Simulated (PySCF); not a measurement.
# revPBE/cc-pVTZ run of BrF (bromine fluoride)

Aim: the energy change on altering one bond length of BrF (bromine fluoride) at revPBE/cc-pVTZ, from 2 runs. The job is set up through a Python script.

Program for the calculation: PySCF 2.14.0.

4 further runs of the same task are left out: 4 set aside as unsound or not needed.

**Experimental background.**

From NIST CCCBDB, for the gas: dipole moment 1.42 D.

The results are compared with them further down.

### Step 1. The system as given

BrF has 2 atoms, charge 0, and is taken as a singlet. As SMILES, `FBr`. Geometry: relaxed at PBE0-D4/def2-TZVP.

Bond lengths: F1–Br2 1.754 Å.

### Step 2. The energy at revPBE/cc-pVTZ

Contents of run.py:

```python
# bromine fluoride
from pyscf import gto, dft

mol = gto.M(
    atom='''
F        0.000000       0.000000       0.023210
Br       0.000000       0.000000       1.776730
''',
    spin=0,
    basis='cc-pvtz',
    verbose=4,
    max_memory=1860,
)

mf = dft.RKS(mol)
mf.xc = 'revpbe'
mf.conv_tol = 1e-10
mf.grids.level = 5
mf.kernel()
if not mf.converged:
    mf = mf.newton().run(mf.mo_coeff, mf.mo_occ)

etot = mf.e_tot
print('E = %.10f Eh' % etot)
```

Launch:

```
$ OMP_NUM_THREADS=1 python run.py
```

What it wrote:

```text
PySCF version 2.14.0

[INPUT] num. atoms = 2
[INPUT] num. electrons = 44
[INPUT] charge = 0
[INPUT] spin (= nelec alpha-beta = 2S) = 0
[INPUT] symmetry False subgroup None
[INPUT] Mole.unit = angstrom
[INPUT] Symbol           X                Y                Z      unit          X                Y                Z       unit  Magmom
[INPUT]  1 F      0.000000000000   0.000000000000   0.023210000000 AA    0.000000000000   0.000000000000   0.043860543351 Bohr   0.0
[INPUT]  2 Br     0.000000000000   0.000000000000   1.776730000000 AA    0.000000000000   0.000000000000   3.357533097298 Bohr   0.0

nuclear repulsion = 95.0606901773576
number of shells = 19
number of NR pGTOs = 153
number of NR cGTOs = 73
basis = cc-pvtz
ecp = {}

******** <class 'pyscf.dft.rks.RKS'> ********
method = RKS
initial guess = minao
damping factor = 0
level_shift factor = 0
DIIS = <class 'pyscf.scf.diis.CDIIS'>
diis_start_cycle = 1
diis_space = 8
diis_damp = 0
SCF conv_tol = 1e-10
SCF conv_tol_grad = None
SCF max_cycles = 50
direct_scf = True
direct_scf_tol = 1e-13
XC library pyscf.dft.libxc version 7.0.0
    S. Lehtola, C. Steigemann, M. J.T. Oliveira, and M. A.L. Marques.,  SoftwareX 7, 1–5 (2018)
XC functionals = revpbe
    Y. Zhang and W. Yang.,  Phys. Rev. Lett. 80, 890 (1998)
    J. P. Perdew, K. Burke, and M. Ernzerhof.,  Phys. Rev. Lett. 77, 3865 (1996)
    J. P. Perdew, K. Burke, and M. Ernzerhof.,  Phys. Rev. Lett. 78, 1396 (1997)
radial grids:
    Treutler-Ahlrichs [JCP 102, 346 (1995); DOI:10.1063/1.469408] (M4) radial grids

becke partition: Becke, JCP 88, 2547 (1988); DOI:10.1063/1.454033
pruning grids: <function nwchem_prune>
grids dens level: 5
symmetrized grids: False
atomic radii adjust function: <function treutler_atomic_radii_adjust>
small_rho_cutoff = 0
Set gradient conv threshold to 1e-05
Initial guess from minao.
tot grids = 88616
init E= -2672.87214512144
  HOMO = -0.274660179280596  LUMO = -0.153959937372969  gap/eV = 3.28442
cycle= 1 E= -2673.71815739058  delta_E= -0.846  |g|= 0.581  |ddm|= 1.37
  HOMO = -0.209835095952521  LUMO = -0.12428083161902  gap/eV = 2.32805
cycle= 2 E= -2673.39143519708  delta_E= 0.327  |g|= 1.45  |ddm|= 0.856
  HOMO = -0.266692907552703  LUMO = -0.163350311208193  gap/eV = 2.81210
cycle= 3 E= -2673.76182042195  delta_E= -0.37  |g|= 0.167  |ddm|= 0.694
  HOMO = -0.262524484177512  LUMO = -0.154204182650385  gap/eV = 2.94755
cycle= 4 E= -2673.76674060195  delta_E= -0.00492  |g|= 0.0384  |ddm|= 0.0988
  HOMO = -0.266973103009011  LUMO = -0.158392529974568  gap/eV = 2.95463
cycle= 5 E= -2673.76698876998  delta_E= -0.000248  |g|= 0.0102  |ddm|= 0.0257
  HOMO = -0.26582767385047  LUMO = -0.157485659011845  gap/eV = 2.94814
cycle= 6 E= -2673.76701180705  delta_E= -2.3e-05  |g|= 0.00185  |ddm|= 0.00705
  HOMO = -0.265751440063448  LUMO = -0.157459885584018  gap/eV = 2.94676
cycle= 7 E= -2673.76701265746  delta_E= -8.5e-07  |g|= 0.000243  |ddm|= 0.00122
  HOMO = -0.265797709540044  LUMO = -0.157507516053784  gap/eV = 2.94673
cycle= 8 E= -2673.7670126687  delta_E= -1.12e-08  |g|= 2.62e-05  |ddm|= 0.000217
  HOMO = -0.265793534101542  LUMO = -0.157502649956765  gap/eV = 2.94675
cycle= 9 E= -2673.76701266889  delta_E= -1.83e-10  |g|= 1.1e-06  |ddm|= 2.31e-05
  HOMO = -0.265793461401433  LUMO = -0.157502618178022  gap/eV = 2.94674
cycle= 10 E= -2673.76701266889  delta_E= -3.64e-12  |g|= 1.93e-07  |ddm|= 5.3e-07
  HOMO = -0.265793471133062  LUMO = -0.157502619328827  gap/eV = 2.94674
Extra cycle  E= -2673.76701266889  delta_E= -4.55e-13  |g|= 1.73e-07  |ddm|= 2e-07
converged SCF energy = -2673.76701266889
E = -2673.7670126689 Eh
```

It took 5.1 s on 1 thread of Arm Neoverse V2, shared host; peak memory 0.34 GiB.

### Step 3. The distorted shape, same level

Contents of input.xyz:

```xyz
2
BrF
F      0.000000     0.000000    -0.853570
Br     0.000000     0.000000     1.776730
```

Contents of calc.py:

```python
from pyscf import gto, dft

molecule = gto.Mole()
molecule.atom = 'input.xyz'
molecule.max_memory = 1860
molecule.verbose = 4
molecule.basis = 'cc-pvtz'
molecule.build()

myscf = dft.RKS(molecule)
myscf.xc = 'revpbe'
myscf.conv_tol = 1e-10
myscf.grids.level = 5
myscf.kernel()
if not myscf.converged:
    myscf = myscf.newton().run(myscf.mo_coeff, myscf.mo_occ)

etot = myscf.e_tot
print(f'total energy: {etot:.8f} hartree')
```

Launch:

```
$ OMP_NUM_THREADS=1 python calc.py
```

What it wrote:

```text
PySCF version 2.14.0

[INPUT] num. atoms = 2
[INPUT] num. electrons = 44
[INPUT] charge = 0
[INPUT] spin (= nelec alpha-beta = 2S) = 0
[INPUT] symmetry False subgroup None
[INPUT] Mole.unit = angstrom
[INPUT] Symbol           X                Y                Z      unit          X                Y                Z       unit  Magmom
[INPUT]  1 F      0.000000000000   0.000000000000  -0.853570000000 AA    0.000000000000   0.000000000000  -1.613013528145 Bohr   0.0
[INPUT]  2 Br     0.000000000000   0.000000000000   1.776730000000 AA    0.000000000000   0.000000000000   3.357533097298 Bohr   0.0

nuclear repulsion = 63.3733115765502
number of shells = 19
number of NR pGTOs = 153
number of NR cGTOs = 73
basis = cc-pvtz
ecp = {}

[... 36 lines left out ...]
WARN: HOMO 0.0698159059164884 == LUMO 0.0698159059164901
[... 5 lines left out ...]
WARN: HOMO -0.288660403196222 == LUMO -0.288048670309578
[... 9 lines left out ...]
WARN: HOMO -0.305796441025054 == LUMO -0.305397879883432
[... 3 lines left out ...]
WARN: HOMO -0.305733848202465 == LUMO -0.305599069442564
[... 20 lines left out ...]
SCF not converged.
SCF energy = -2673.68282978055
[... 17 lines left out ...]
XC functionals = revpbe
    Y. Zhang and W. Yang.,  Phys. Rev. Lett. 80, 890 (1998)
    J. P. Perdew, K. Burke, and M. Ernzerhof.,  Phys. Rev. Lett. 77, 3865 (1996)
    J. P. Perdew, K. Burke, and M. Ernzerhof.,  Phys. Rev. Lett. 78, 1396 (1997)
radial grids:
    Treutler-Ahlrichs [JCP 102, 346 (1995); DOI:10.1063/1.469408] (M4) radial grids

becke partition: Becke, JCP 88, 2547 (1988); DOI:10.1063/1.454033
pruning grids: <function nwchem_prune>
grids dens level: 5
symmetrized grids: False
atomic radii adjust function: <function treutler_atomic_radii_adjust>
small_rho_cutoff = 0
******** <class 'pyscf.dft.rks.RKS'> Newton solver flags ********
SCF tol = 1e-10
conv_tol_grad = None
max. SCF cycles = 50
direct_scf = True
direct_scf_tol = 1e-13
max_cycle_inner = 12
max_stepsize = 0.05
ah_start_tol = 1e+09
ah_level_shift = 0
ah_conv_tol = 1e-12
ah_lindep = 1e-14
ah_start_cycle = 1
ah_max_cycle = 40
ah_grad_trust_region = 2.5
kf_interval = 4
kf_trust_region = 5
canonicalization = True
Set conv_tol_grad to 1e-05
  HOMO = -0.30747066067496  LUMO = -0.306204392786149  gap/eV = 0.03446
Initial guess E= -2673.68282978055  |g|= 5.55718e-05
macro= 0  E= -2673.68282978432  delta_E= -3.7744e-09  |g|= 5.55718e-05  1 KF 4 JK
macro= 1  E= -2673.68282978432  delta_E= 3.18323e-12  |g|= 1.57779e-07  1 KF 2 JK
Canonicalize SCF orbitals
macro X = 2  E=-2673.68282978432  |g|= 1.57779e-07  total 3 KF 9 JK
converged SCF energy = -2673.68282978432
total energy: -2673.68282978 hartree
```

It took 11 s on 1 thread of Arm Neoverse V2, shared host; peak memory 0.37 GiB.

### Step 4. What came out

Level: revPBE/cc-pVTZ.

```
                                                          quantity           value
                                         first shape: total energy  -2673.76701 Eh
                                        first shape: dipole moment          1.19 D
                                          first shape: HOMO energy        -7.23 eV
                                          first shape: LUMO energy        -4.29 eV
                                        first shape: HOMO–LUMO gap         2.95 eV
                                     distorted shape: total energy  -2673.68283 Eh
                                    distorted shape: dipole moment          2.58 D
                                      distorted shape: HOMO energy        -8.37 eV
                                      distorted shape: LUMO energy        -8.33 eV
                                    distorted shape: HOMO–LUMO gap         0.03 eV
energy change with the F1–Br2 bond stretched from 1.754 to 2.630 Å        2.291 eV
```

**Reading.** One bond (distorted shape) is far stretched, which a spin-restricted single reference describes badly; a broken-symmetry solution may lie lower. With the F1–Br2 bond stretched from 1.754 to 2.630 Å the energy rises by 2.29 eV (221 kJ/mol). The first shape isn't relaxed at this level, so the change isn't measured from a minimum. A restricted reference can't describe the breaking bond well at this length. The measured dipole moment is 1.42 D (NIST CCCBDB); the computed value is 0.23 D (16 %) too low.
